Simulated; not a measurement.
# MnHg: further runs on the relaxed cell, part 3 of 3

Aim: for MnHg, relax it again with other functionals.

DFT PBE, scalar-relativistic, plane waves, PAW. Earlier steps stand in the parts before. Steps at another level of theory say so in their titles or inputs.

### 5 Relaxing with PBE+D3(BJ)

Input file input.yaml:

```yaml
crystal:
  lattice:
    - [3.3220468129, 0.0, 0.0]
    - [0.0, 3.3220468129, 0.0]
    - [0.0, 0.0, 3.3283166955]
  atoms:
    - { symbol: Mn, position: [0.5, 0.5, 0.5], spin: 4.3 }
    - { symbol: Hg, position: [0.0, 0.0, 0.0] }
basis:
  ecutwfc: 420
kpoints:
  mp_grid: { grid: [12, 12, 12] }
hamiltonian:
  xc: pbe
  dispersion: d3bj
scf:
  occupations: { method: gaussian, width: 0.1 }
output:
  forces: true
  stress: true
  eigenvalues: true
  populations: true
magnetization:
  spin_polarized: true
relax:
  adjacent_minimum: "off"
  f_tol: 0.005
  max_steps: 50
  cell: { stress_tol: 0.05 }
```

On the command line:

```sh
dft run input.yaml --threads 1 --pin off --max-ram 2560MiB --backend cpu --events-out ev --progress --plain --runs-dir out
```

The log of the run:

```text
Warning: RAYON_NUM_THREADS=1 ignored (pool sized by the plan → 1); use --threads N
Engine: dft, x86_64-unknown-linux-gnu
Pseudopotentials: kind: paw
Pseudopotential: Mn, paw, valence charge 15, recommended cutoff 420 eV (normal), Mn.paw
Pseudopotential: Hg, paw, valence charge 20, recommended cutoff 420 eV (normal), Hg.paw
Functional definition: PBE
  parameter kappa = 0.804
  parameter beta = 0.06672455060314922
  exchange = pbe_x(kappa = kappa, mu = beta*pi^2/3)
  correlation = pbe_c(beta = beta)
Crystal: 2 atoms, lattice volume = 36.731 Å³
Basis set: ecut = 420 eV, 739 PW (Γ), exchange–correlation on 48×48×48 points (8 copies of the dense FFT grid, shifted against one another)
Bands: 24, of which v1, the nominal top of the filled ones, is band 18 counted from 1 (17 counted from 0)
Symmetry: 16 space group operations
Space group: P4/mmm (ITA 123), of the structure as read, at distance tolerance 3.3e-5 Å
Magnetic group: BNS 123.339 (UNI 999), of the structure as read, at distance tolerance 3.3e-5 Å
k-points: 196 of 1728
Non-local potential: Mn, projectors of the file, l = 0: 3, l = 1: 2, l = 2: 3, l = 3: 1
Non-local potential: Hg, projectors of the file, l = 0: 3, l = 1: 2, l = 2: 2, l = 3: 1
PAW form: soft (Blöchl's): semilocal exchange-correlation on the pseudo side does not see the compensation charge
PAW one-centre angular grid: Mn, 590 points (default); XC on 64 Gauss nodes
PAW one-centre angular grid: Hg, 590 points (default); XC on 64 Gauss nodes
Initial density: superposition of atomic densities (chi_scale 0.1, normalization cell)
Starting moments: Σ|m| = 4.3 μB on 1 of 2 sites
Initial wavefunctions: pseudopotential atomic-orbital guess
Functional: x = pbe(κ = 0.804, μ = 0.2195149727645171), c = pbe(β = 0.06672455060314922)
SCF iter   1: F=—  HF=-17712.149937 eV  |F-HF|=—  |Δ(HF+E_count)|=         —  Δρ=3.15e-2 (↑3.15e-2 ↓3.02e-2)  dr2=1.81e0  dr2_m=1.58e-2  M=4.053 μB ∫|m|=4.229 μB  β_m=0.30  ethr=3.10e-3  ⟨swp⟩=4.5  Hψ=33987  notcnv=0
Mixer restart at iter 1: flushing history
preconditioner: auto → Kerker (q_TF=auto, 2.706 Å⁻¹)  [metal: Δε(μ)=0.002 eV  Ē_g=9.887 eV  σ=0.100 eV  W_gap=0.01  n_scr=18 (ndim 8)  ℏωp=26.7 eV  f_vac=0.000  D(μ)=1.66/eV (n_scr^D=18)]
spin=Collinear: Kerker preconditioning applied to the charge; magnetization (m = ρ↑ − ρ↓) channel mixes plain (no charge-response kernel on spin).
SCF iter   2: F=—  HF=-17712.271601 eV  |F-HF|=—  |Δ(HF+E_count)|=   1.22e-1  Δρ=2.09e-2 (↑1.80e-2 ↓2.09e-2)  dr2=8.41e-1  dr2_m=5.94e-3  M=4.019 μB ∫|m|=4.214 μB  β_m=0.55  ethr=3.10e-3  ⟨swp⟩=2.0  Hψ=14409  notcnv=0  defer=578
SCF iter   3: F=—  HF=-17712.359144 eV  |F-HF|=—  |Δ(HF+E_count)|=   8.75e-2  Δρ=8.18e-3 (↑5.27e-3 ↓8.18e-3)  dr2=9.67e-2  dr2_m=2.69e-3  M=3.941 μB ∫|m|=4.184 μB  β_m=0.67  ethr=2.40e-3  ⟨swp⟩=2.1  Hψ=14748  notcnv=0  defer=572
SCF iter   4: F=—  HF=-17712.344461 eV  |F-HF|=—  |Δ(HF+E_count)|=         —  Δρ=6.62e-3 (↑6.62e-3 ↓2.51e-3)  dr2=1.18e-2  dr2_m=2.64e-3  M=3.914 μB ∫|m|=4.168 μB  β_m=0.67  ethr=2.76e-4  ⟨swp⟩=2.1  Hψ=15268  notcnv=0  defer=558
Mixer restart at iter 4: flushing history
SCF iter   5: F=—  HF=-17712.346905 eV  |F-HF|=—  |Δ(HF+E_count)|=   2.44e-3  Δρ=1.33e-3 (↑1.33e-3 ↓1.03e-3)  dr2=1.86e-3  dr2_m=1.24e-4  M=3.926 μB ∫|m|=4.181 μB  β_m=0.65  ethr=3.36e-5  ⟨swp⟩=2.0  Hψ=16261  notcnv=0  defer=558
SCF iter   6: F=—  HF=-17712.346751 eV  |F-HF|=—  |Δ(HF+E_count)|=   1.54e-4  Δρ=1.21e-3 (↑1.15e-3 ↓1.21e-3)  dr2=1.12e-3  dr2_m=1.27e-5  M=3.930 μB ∫|m|=4.184 μB  β_m=0.81  ethr=5.32e-6  ⟨swp⟩=2.0  Hψ=13633  notcnv=0  defer=558
SCF iter   7: F=—  HF=-17712.347399 eV  |F-HF|=—  |Δ(HF+E_count)|=   6.48e-4  Δρ=4.25e-4 (↑2.92e-4 ↓4.25e-4)  dr2=3.57e-5  dr2_m=3.33e-5  M=3.936 μB ∫|m|=4.191 μB  β_m=0.90  ethr=3.20e-6  ⟨swp⟩=2.0  Hψ=15219  notcnv=0  defer=558
SCF iter   8: F=—  HF=-17712.347407 eV  |F-HF|=—  |Δ(HF+E_count)|=   8.08e-6  Δρ=1.45e-4 (↑1.45e-4 ↓6.60e-5)  dr2=5.30e-6  dr2_m=2.29e-6  M=3.936 μB ∫|m|=4.192 μB  β_m=0.95  ethr=1.02e-7  ⟨swp⟩=2.0  Hψ=15804  notcnv=0  defer=558
SCF iter   9: F=—  HF=-17712.347406 eV  |F-HF|=—  |Δ(HF+E_count)|=   9.86e-7  Δρ=2.90e-5 (↑2.90e-5 ↓1.40e-5)  dr2=3.55e-7  dr2_m=8.43e-8  M=3.937 μB ∫|m|=4.192 μB  β_m=0.96  ethr=1.51e-8  ⟨swp⟩=2.0  Hψ=11322  notcnv=0  defer=558
SCF iter  10: F=-17712.347406 eV  HF=-17712.347406 eV  |F-HF|=4.97e-9  |Δ(HF+E_count)|=   6.36e-8  Δρ=4.40e-6 (↑2.55e-6 ↓4.40e-6)  dr2=1.40e-8  dr2_m=6.00e-10  M=3.937 μB ∫|m|=4.192 μB  ethr=2.86e-10  ⟨swp⟩=6.5  Hψ=40758  notcnv=0
SCF 1 converged in 10 iterations: F = -17712.347406 eV  dr2 = 1.40e-8
relax step   1: F+E_penalty+E_count = -17712.34740577 eV  Δ(F+E_penalty+E_count) = +0.000e0 eV  max|allowed force component| = 6.311e-30 eV/Å  Δτ_max = 0.0000 Å  P = -3.373 GPa  Ω = 36.731 Å³  (10 SCF iters, dr2 threshold 1.00e-7 eV, accepted)
Crystal: 2 atoms, lattice volume = 34.124 Å³
Basis set: ecut = 420 eV, 691 PW (Γ), exchange–correlation on 48×48×48 points (8 copies of the dense FFT grid, shifted against one another)
Initial density: handed on by an earlier stage of this run
Starting moments: Σ|m| = 4.3 μB on 1 of 2 sites; this step starts from the density that it was given
Initial wavefunctions: those handed on with the density
iter 1 solved again at ethr=1.01e-4 eV; its pass at ethr=3.10e-3 eV (dr2=3.55e-2 eV) is discarded
SCF iter   1: F=—  HF=-17712.365702 eV  |F-HF|=—  |Δ(HF+E_count)|=         —  Δρ=1.25e-2 (↑1.07e-2 ↓1.25e-2)  dr2=3.59e-2  dr2_m=3.80e-2  M=3.747 μB ∫|m|=3.998 μB  β_m=0.30  ethr=1.01e-4  ⟨swp⟩=1.0  Hψ=46333  notcnv=0
preconditioner: auto → Kerker (q_TF=auto, 2.740 Å⁻¹)  [metal: Δε(μ)=0.001 eV  Ē_g=10.853 eV  σ=0.100 eV  W_gap=0.01  n_scr=14 (ndim 8)  ℏωp=27.7 eV  f_vac=0.000  D(μ)=1.93/eV (n_scr^D=18)]
spin=Collinear: Kerker preconditioning applied to the charge; magnetization (m = ρ↑ − ρ↓) channel mixes plain (no charge-response kernel on spin).
SCF iter   2: F=—  HF=-17712.364483 eV  |F-HF|=—  |Δ(HF+E_count)|=   1.22e-3  Δρ=9.37e-3 (↑7.98e-3 ↓9.37e-3)  dr2=2.10e-2  dr2_m=2.13e-2  M=3.738 μB ∫|m|=3.992 μB  β_m=0.65  ethr=1.01e-4  ⟨swp⟩=1.0  Hψ=9408  notcnv=0
SCF iter   3: F=—  HF=-17712.361871 eV  |F-HF|=—  |Δ(HF+E_count)|=   2.61e-3  Δρ=9.58e-4 (↑9.58e-4 ↓9.49e-4)  dr2=1.40e-3  dr2_m=1.32e-5  M=3.715 μB ∫|m|=3.975 μB  β_m=0.82  ethr=6.01e-5  ⟨swp⟩=2.0  Hψ=14292  notcnv=0
SCF iter   4: F=—  HF=-17712.361589 eV  |F-HF|=—  |Δ(HF+E_count)|=   2.82e-4  Δρ=6.24e-4 (↑6.24e-4 ↓5.14e-4)  dr2=2.46e-4  dr2_m=1.74e-6  M=3.715 μB ∫|m|=3.976 μB  β_m=0.88  ethr=4.00e-6  ⟨swp⟩=1.8  Hψ=17015  notcnv=0  defer=4
SCF iter   5: F=—  HF=-17712.361672 eV  |F-HF|=—  |Δ(HF+E_count)|=   8.31e-5  Δρ=3.62e-4 (↑3.62e-4 ↓1.75e-4)  dr2=2.24e-5  dr2_m=1.80e-5  M=3.717 μB ∫|m|=3.977 μB  β_m=0.84  ethr=7.02e-7  ⟨swp⟩=2.0  Hψ=14373  notcnv=0  defer=5
SCF iter   6: F=—  HF=-17712.361655 eV  |F-HF|=—  |Δ(HF+E_count)|=   1.75e-5  Δρ=1.08e-4 (↑7.54e-5 ↓1.08e-4)  dr2=3.06e-6  dr2_m=1.82e-6  M=3.717 μB ∫|m|=3.978 μB  β_m=0.92  ethr=6.40e-8  ⟨swp⟩=2.0  Hψ=14424  notcnv=0  defer=4
SCF iter   7: F=—  HF=-17712.361656 eV  |F-HF|=—  |Δ(HF+E_count)|=   1.26e-6  Δρ=6.38e-5 (↑6.38e-5 ↓2.66e-5)  dr2=2.03e-6  dr2_m=2.30e-7  M=3.717 μB ∫|m|=3.978 μB  β_m=0.96  ethr=8.73e-9  ⟨swp⟩=2.0  Hψ=15768  notcnv=0  defer=5
SCF iter   8: F=—  HF=-17712.361655 eV  |F-HF|=—  |Δ(HF+E_count)|=   4.46e-7  Δρ=9.08e-6 (↑5.65e-6 ↓9.08e-6)  dr2=2.74e-8  dr2_m=1.06e-8  M=3.717 μB ∫|m|=3.978 μB  β_m=0.98  ethr=5.81e-9  ⟨swp⟩=2.0  Hψ=10770  notcnv=0  defer=5
SCF iter   9: F=-17712.361655 eV  HF=-17712.361655 eV  |F-HF|=1.23e-9  |Δ(HF+E_count)|=   1.20e-8  Δρ=1.91e-6 (↑1.15e-6 ↓1.91e-6)  dr2=2.71e-9  dr2_m=7.07e-11  M=3.717 μB ∫|m|=3.978 μB  ethr=7.82e-11  ⟨swp⟩=3.6  Hψ=31464  notcnv=0
the search or the solves at the SCF's close seem to have found levels that the self-consistency loop had missed (the run counts 1). By its estimate they hold under 1e-12 electrons; where the run keeps them, the occupations were computed again with them
SCF 2 converged in 9 iterations: F = -17712.361655 eV  dr2 = 2.71e-9
relax step   2: F+E_penalty+E_count = -17712.36165544 eV  Δ(F+E_penalty+E_count) = -1.425e-2 eV  max|allowed force component| = 2.790e-28 eV/Å  Δτ_max = 0.0000 Å  P = +1.991 GPa  Ω = 34.124 Å³  energy of the carried Pulay correction = +1.079e-3 eV  (9 SCF iters, dr2 threshold 2.00e-7 eV, accepted)
Crystal: 2 atoms, lattice volume = 35.047 Å³
iter 1 solved again at ethr=1.41e-5 eV; its pass at ethr=3.10e-3 eV (dr2=4.94e-3 eV) is discarded
SCF iter   1: F=—  HF=-17712.366452 eV  |F-HF|=—  |Δ(HF+E_count)|=         —  Δρ=4.79e-3 (↑4.02e-3 ↓4.79e-3)  dr2=5.20e-3  dr2_m=5.64e-3  M=3.785 μB ∫|m|=4.050 μB  β_m=0.30  ethr=1.41e-5  ⟨swp⟩=1.8  Hψ=44448  notcnv=0
preconditioner: auto → Kerker (q_TF=auto, 2.728 Å⁻¹)  [metal: Δε(μ)=0.002 eV  Ē_g=10.801 eV  σ=0.100 eV  W_gap=0.01  n_scr=18 (ndim 8)  ℏωp=27.3 eV  f_vac=0.000  D(μ)=2.13/eV (n_scr^D=18)]
spin=Collinear: Kerker preconditioning applied to the charge; magnetization (m = ρ↑ − ρ↓) channel mixes plain (no charge-response kernel on spin).
SCF iter   2: F=—  HF=-17712.366395 eV  |F-HF|=—  |Δ(HF+E_count)|=   5.64e-5  Δρ=3.66e-3 (↑3.08e-3 ↓3.66e-3)  dr2=3.11e-3  dr2_m=3.32e-3  M=3.791 μB ∫|m|=4.053 μB  β_m=0.65  ethr=1.41e-5  ⟨swp⟩=1.0  Hψ=9408  notcnv=0
SCF iter   3: F=—  HF=-17712.366052 eV  |F-HF|=—  |Δ(HF+E_count)|=   3.43e-4  Δρ=3.85e-4 (↑3.58e-4 ↓3.85e-4)  dr2=2.17e-4  dr2_m=2.77e-6  M=3.807 μB ∫|m|=4.065 μB  β_m=0.81  ethr=8.90e-6  ⟨swp⟩=2.0  Hψ=12793  notcnv=0
SCF iter   4: F=—  HF=-17712.366022 eV  |F-HF|=—  |Δ(HF+E_count)|=   2.99e-5  Δρ=2.87e-4 (↑2.87e-4 ↓2.32e-4)  dr2=5.15e-5  dr2_m=5.00e-7  M=3.807 μB ∫|m|=4.065 μB  β_m=0.79  ethr=6.20e-7  ⟨swp⟩=2.3  Hψ=12963  notcnv=0
SCF iter   5: F=—  HF=-17712.366032 eV  |F-HF|=—  |Δ(HF+E_count)|=   9.51e-6  Δρ=1.22e-4 (↑1.20e-4 ↓1.22e-4)  dr2=3.45e-6  dr2_m=3.89e-6  M=3.805 μB ∫|m|=4.064 μB  β_m=0.88  ethr=1.47e-7  ⟨swp⟩=2.0  Hψ=14268  notcnv=0
SCF iter   6: F=—  HF=-17712.366033 eV  |F-HF|=—  |Δ(HF+E_count)|=   1.34e-6  Δρ=4.69e-5 (↑2.26e-5 ↓4.69e-5)  dr2=8.38e-7  dr2_m=1.88e-7  M=3.805 μB ∫|m|=4.064 μB  β_m=0.94  ethr=9.84e-9  ⟨swp⟩=1.5  Hψ=11465  notcnv=0
SCF iter   7: F=—  HF=-17712.366033 eV  |F-HF|=—  |Δ(HF+E_count)|=   2.54e-7  Δρ=1.75e-5 (↑1.75e-5 ↓1.29e-5)  dr2=2.80e-7  dr2_m=5.23e-9  M=3.805 μB ∫|m|=4.063 μB  β_m=0.97  ethr=2.39e-9  ⟨swp⟩=2.0  Hψ=15868  notcnv=0
SCF iter   8: F=-17712.366033 eV  HF=-17712.366033 eV  |F-HF|=5.53e-10  |Δ(HF+E_count)|=   3.41e-8  Δρ=2.54e-6 (↑2.54e-6 ↓2.32e-6)  dr2=4.07e-9  dr2_m=7.06e-10  M=3.805 μB ∫|m|=4.063 μB  ethr=5.71e-10  ⟨swp⟩=2.9  Hψ=28842  notcnv=0
the search or the solves at the SCF's close seem to have found levels that the self-consistency loop had missed (the run counts 3). By its estimate they hold under 1e-12 electrons; where the run keeps them, the occupations were computed again with them
SCF 3 converged in 8 iterations: F = -17712.366033 eV  dr2 = 4.07e-9
relax step   3: F+E_penalty+E_count = -17712.36603337 eV  Δ(F+E_penalty+E_count) = -4.378e-3 eV  max|allowed force component| = 7.889e-31 eV/Å  Δτ_max = 0.0000 Å  P = -0.134 GPa  Ω = 35.047 Å³  energy of the carried Pulay correction = +6.877e-4 eV  (8 SCF iters, dr2 threshold 2.00e-7 eV, accepted)
[... 11 lines left out ...]
relax step   4: F+E_penalty+E_count = -17712.36608861 eV  Δ(F+E_penalty+E_count) = -5.524e-5 eV  max|allowed force component| = 0.000e0 eV/Å  Δτ_max = 0.0000 Å  P = -0.028 GPa  Ω = 34.988 Å³  energy of the carried Pulay correction = +7.127e-4 eV  (7 SCF iters, dr2 threshold 4.56e-8 eV, accepted)
Initial wavefunctions: pseudopotential atomic-orbital guess (no wavefunctions were taken with the density)
iter 1 solved again at ethr=4.81e-9 eV; its pass at ethr=3.10e-3 eV (dr2=1.68e-6 eV) is discarded
SCF iter   1: F=—  HF=-17712.365352 eV  |F-HF|=—  |Δ(HF+E_count)|=         —  Δρ=7.48e-5 (↑6.78e-5 ↓7.48e-5)  dr2=2.20e-6  dr2_m=1.70e-7  M=3.797 μB ∫|m|=4.057 μB  β_m=0.65  ethr=4.81e-9  ⟨swp⟩=3.6  Hψ=64846  notcnv=0
preconditioner: auto → none  [metal: Δε(μ)=0.008 eV  Ē_g=10.781 eV  σ=0.100 eV  W_gap=0.04  n_scr=6 (ndim 8)  ℏωp=27.4 eV  f_vac=0.000  D(μ)=2.06/eV (n_scr^D=18)]
SCF iter   2: F=—  HF=-17712.365352 eV  |F-HF|=—  |Δ(HF+E_count)|=   5.74e-7  Δρ=3.25e-5 (↑3.25e-5 ↓2.80e-5)  dr2=7.33e-7  dr2_m=4.37e-8  M=3.797 μB ∫|m|=4.057 μB  β_m=0.48  ethr=4.81e-9  ⟨swp⟩=2.0  Hψ=15519  notcnv=0
SCF iter   3: F=—  HF=-17712.365352 eV  |F-HF|=—  |Δ(HF+E_count)|=   2.71e-7  Δρ=2.57e-5 (↑2.57e-5 ↓1.52e-5)  dr2=1.30e-7  dr2_m=6.18e-8  M=3.797 μB ∫|m|=4.057 μB  β_m=0.46  ethr=2.09e-9  ⟨swp⟩=2.0  Hψ=14418  notcnv=0
SCF iter   4: F=—  HF=-17712.365352 eV  |F-HF|=—  |Δ(HF+E_count)|=   6.86e-8  Δρ=1.06e-5 (↑9.21e-6 ↓1.06e-5)  dr2=1.20e-8  dr2_m=2.51e-8  M=3.797 μB ∫|m|=4.057 μB  β_m=0.73  ethr=3.71e-10  ⟨swp⟩=2.2  Hψ=15499  notcnv=0
SCF iter   5: F=—  HF=-17712.365352 eV  |F-HF|=—  |Δ(HF+E_count)|=   1.76e-7  Δρ=1.29e-5 (↑1.29e-5 ↓8.26e-6)  dr2=1.33e-8  dr2_m=3.27e-8  M=3.797 μB ∫|m|=4.057 μB  β_m=0.73  ethr=3.44e-11  ⟨swp⟩=2.0  Hψ=15984  notcnv=0
SCF iter   6: F=—  HF=-17712.365352 eV  |F-HF|=—  |Δ(HF+E_count)|=   6.04e-8  Δρ=4.26e-6 (↑4.26e-6 ↓2.31e-6)  dr2=9.08e-9  dr2_m=1.16e-9  M=3.797 μB ∫|m|=4.056 μB  β_m=0.80  ethr=3.44e-11  ⟨swp⟩=2.2  Hψ=16068  notcnv=0
SCF iter   7: F=—  HF=-17712.365352 eV  |F-HF|=—  |Δ(HF+E_count)|=   9.17e-9  Δρ=6.28e-7 (↑3.71e-7 ↓6.28e-7)  dr2=2.41e-10  dr2_m=2.40e-11  M=3.797 μB ∫|m|=4.056 μB  β_m=0.90  ethr=2.59e-11  ⟨swp⟩=2.0  Hψ=14418  notcnv=0
SCF iter   8: F=—  HF=-17712.365352 eV  |F-HF|=—  |Δ(HF+E_count)|=  7.57e-10  Δρ=2.23e-7 (↑8.55e-8 ↓2.23e-7)  dr2=6.07e-12  dr2_m=6.51e-12  M=3.797 μB ∫|m|=4.056 μB  β_m=0.95  ethr=1.00e-12  ⟨swp⟩=2.0  Hψ=14431  notcnv=0
SCF iter   9: F=-17712.365352 eV  HF=-17712.365352 eV  |F-HF|=7.28e-12  |Δ(HF+E_count)|=  2.18e-11  Δρ=9.91e-8 (↑4.05e-8 ↓9.91e-8)  dr2=7.29e-12  dr2_m=3.70e-13  M=3.797 μB ∫|m|=4.056 μB  ethr=1.00e-12  ⟨swp⟩=3.9  Hψ=38298  notcnv=0
SCF 5 converged in 9 iterations: F = -17712.365352 eV  dr2 = 7.29e-12
relax step   5: F+E_penalty+E_count = -17712.36535224 eV  Δ(F+E_penalty+E_count) = +7.364e-4 eV  max|allowed force component| = 2.682e-29 eV/Å  Δτ_max = 0.0000 Å  P = -0.025 GPa  Ω = 34.988 Å³  stress off target by 2.60e-2 GPa  SCF on the basis re-selected at this cell (its energy is not comparable with the rows above)  (9 SCF iters)
basis re-selected at this cell: Δ(F+E_penalty+E_count) = +7.364e-4 eV, ΔP = +0.003 GPa vs the last step (what re-selecting the basis moved, of the pressure what is left beyond the Pulay correction that the steps carried, after the strain that the cell walked since its last selection, with what the two solves' SCF thresholds leave and, on support functions, any second-order correction that the steps lacked; it is no measure of the basis error at this ecutwfc). This SCF's stress stands 2.60e-2 GPa from its target on what of the cell is left free (relax.cell.stress_tol is 5.00e-2 GPa) and its largest allowed force component is 2.68e-29 eV/Å (relax.f_tol is 5.00e-3 eV/Å): within both
SCF converged after 9 iterations
Magnetization: 3.7969 μB (19.3984 up, 15.6016 down)
Absolute magnetization: 4.0610 μB (∫|ρ↑−ρ↓|, with the PAW one-centre terms)
Spin contamination: 0.1374 ħ² per cell (⟨S²⟩ above its minimum at these occupations)
Per-site moments (μB) at R_I (Å): [(3.7728891206060826, 1.1684026325194123), (-0.02508497781923223, 1.1684026325194123)]
Free energy (F): -17712.365352 eV
Harris-Foulkes:  -17712.365352 eV  (|F-HF|=7.28e-12)
Internal energy: -17712.355062 eV  (E = F + TS)
E sigma→0 (E₀):  -17712.360207 eV
Entropy (-TS):   -0.010290 eV (-5.145 meV/atom)
Fermi energy:    17.065360 eV
--- Per-component energies (eV) ---
  E_band       = -568.929241
  E_kinetic    = 906.046899
  E_local      = -4143.926383  (includes V_loc(G=0)·N_el)
  E_nonlocal   = 319.997641
  E_hartree    = 1751.053056
  E_xc         = -333.522119
  E_vxc        = -407.109599  (∫ρ·V_xc dr)
  E_paw        = -11248.395576  (= ΣΔE_a)
  E_vpaw       = -746.044749  (= ΣTr[D̂ρ^β])
  E_aug_tail   = 0.000945  (compensation charges beyond the density's cutoff)
  E_ewald      = -4962.824027
  E_disp       = -0.785499  (pairwise vdW)
  E_smearing   = -0.010290  (= −TS)
  E_closure    = 0.000000  (closes the sum)
  Σ components = -17712.365352   (vs F -17712.365352, Δ=0.00e0)
--- Forces (eV/Å), atoms counted from 1 ---
  atom   1  Mn     0.00000000     0.00000000     0.00000000
  atom   2  Hg    -0.00000000    -0.00000000     0.00000000
  max |Σ_I F_I| component: 4.73e-29 eV/Å
--- Stress (GPa, compression-positive) ---
       -0.025163       0.000000       0.000000
        0.000000      -0.025163       0.000000
        0.000000       0.000000      -0.026023
  P = ⅓ Tr σ = -0.0255 GPa (-0.255 kbar)
--- Band table (eV; the first three rows and the last of 392) ---
  k-point 0 ↑: bands = ["-98.5444", "-64.2189", "-46.9633", "-46.9632", "-46.9632", "-32.9699", "-32.9689", "-32.9689", "7.1387", "8.6089", "8.6103", "9.8585", "9.8585", "9.8610", "14.1916", "14.1930", "15.1231", "15.1231", "15.1234", "22.0045", "22.0309", "22.0309", "26.2185", "28.5505"]
  k-point 1 ↑: bands = ["-98.5444", "-64.2189", "-46.9643", "-46.9631", "-46.9631", "-32.9713", "-32.9689", "-32.9689", "7.2509", "8.6290", "8.6649", "9.8352", "9.8352", "9.8718", "14.1652", "14.2067", "15.0576", "15.0576", "15.1074", "21.1335", "22.2521", "22.2521", "26.6937", "28.5594"]
  k-point 2 ↑: bands = ["-98.5444", "-64.2187", "-46.9670", "-46.9629", "-46.9629", "-32.9750", "-32.9687", "-32.9687", "7.5685", "8.6853", "8.8358", "9.7719", "9.7719", "9.9016", "14.0919", "14.2305", "14.8919", "14.8919", "15.0635", "19.4672", "22.8793", "22.8793", "27.0912", "28.5405"]
  k-point 195 ↓: bands = ["-98.5125", "-60.1890", "-46.9411", "-46.9411", "-46.9409", "-29.0364", "-29.0362", "-29.0362", "8.8410", "8.8430", "8.8430", "10.5453", "10.5481", "15.3543", "15.3545", "15.3545", "17.5948", "19.0299", "19.0314", "22.8225", "22.8225", "22.8299", "22.8332", "22.8332"]
--- Relaxed structure (4 steps of the walk, 4 accepted, 1 SCFs on fresh bases) ---
  F+E_penalty+E_count = -17712.36535224 eV   max|allowed force component| = 2.682e-29 eV/Å   (the final SCF, on the basis selected at the relaxed cell)
  cell:  # Å, volume = 34.9876 Å³
    - [3.2696795707754367, 3.849439657325104e-34, 0.0]
    - [3.849439657325104e-34, 3.2696795707754367, 0.0]
    - [0.0, 0.0, 3.272677388461655]
  atoms:
    - { symbol: Mn, position: [0.49999999999999994, 0.49999999999999994, 0.4999999999999999] }
    - { symbol: Hg, position: [8.265852223568657e-36, -1.8116936380424454e-36, 0.0] }
--- Löwdin populations: 2 sites ---
  site symbol       q [e]    m [muB]
     0     Mn     14.8706     3.9309
     1     Hg     19.3250     0.0084
  spilling = 0.022982 (of n_electrons = 35.000000)
```

Wall time 76 s (1 thread of Intel Xeon Platinum 8488C (Sapphire Rapids), shared host); peak memory 0.62 GiB.

Step by step:

```
step  E - E(step 1) (eV/cell)  largest force component (eV/Å)  pressure (GPa)  volume (Å³)
   1                   0.0000                          0.0000           -3.37        36.73
   2                  -0.0142                          0.0000            1.99        34.12
   3                  -0.0186                          0.0000           -0.13        35.05
   4                  -0.0187                          0.0000           -0.03        34.99
   5                  -0.0179                          0.0000           -0.03        34.99
```

Step 1 is the start. Step 5 repeats the geometry before it on a plane-wave basis chosen anew for that cell, so its energy need not be comparable with the rows above.

|  | before | after | change |
| --- | --- | --- | --- |
| a (Å) | 3.322 | 3.270 | -1.6 % |
| b (Å) | 3.322 | 3.270 | -1.6 % |
| c (Å) | 3.328 | 3.273 | -1.7 % |
| volume (Å³/atom) | 18.37 | 17.49 | -4.7 % |
| shortest distance (Å) | 2.879 | 2.832 | -1.6 % |
| space group (0.01 Å) | Pm-3m | Pm-3m | same |

Site by site:

```tsv
atom	moment in the atom's sphere (μB)	Löwdin electrons
Mn1	3.77	14.87
Hg2	-0.03	19.33
```

The Löwdin counts miss 0.80 of the 35 electrons, which the atomic orbitals do not span, so they are no charges.

### 6 One structure, several functionals

Lengths are those of the vectors of the cell that was run.

```tsv
functional	a (Å)	b (Å)	c (Å)	volume (Å³/atom)	against the listed cell	gap on the mesh (eV)
PBE	3.322	3.322	3.328	18.37	+2.6 %	0.00
LDA	3.173	3.173	3.179	16.00	-10.6 %	0.00
PBE+D3(BJ)	3.270	3.270	3.273	17.49	-2.3 %	0.00
```

### 7 Outcome

What follows sums up all 3 parts.

```
                                                  quantity    value
step 3, run with mp_grid.grid [0, 12, 12] (against step 2)  refused
```

What this shows: The volumes rise in the order LDA, PBE+D3(BJ), PBE, over 14.8 %. PBE+D3(BJ) comes nearest to the reported cell (-2.3 %), which holds thermal expansion that these runs lack. Spin-orbit coupling is left out for Hg.
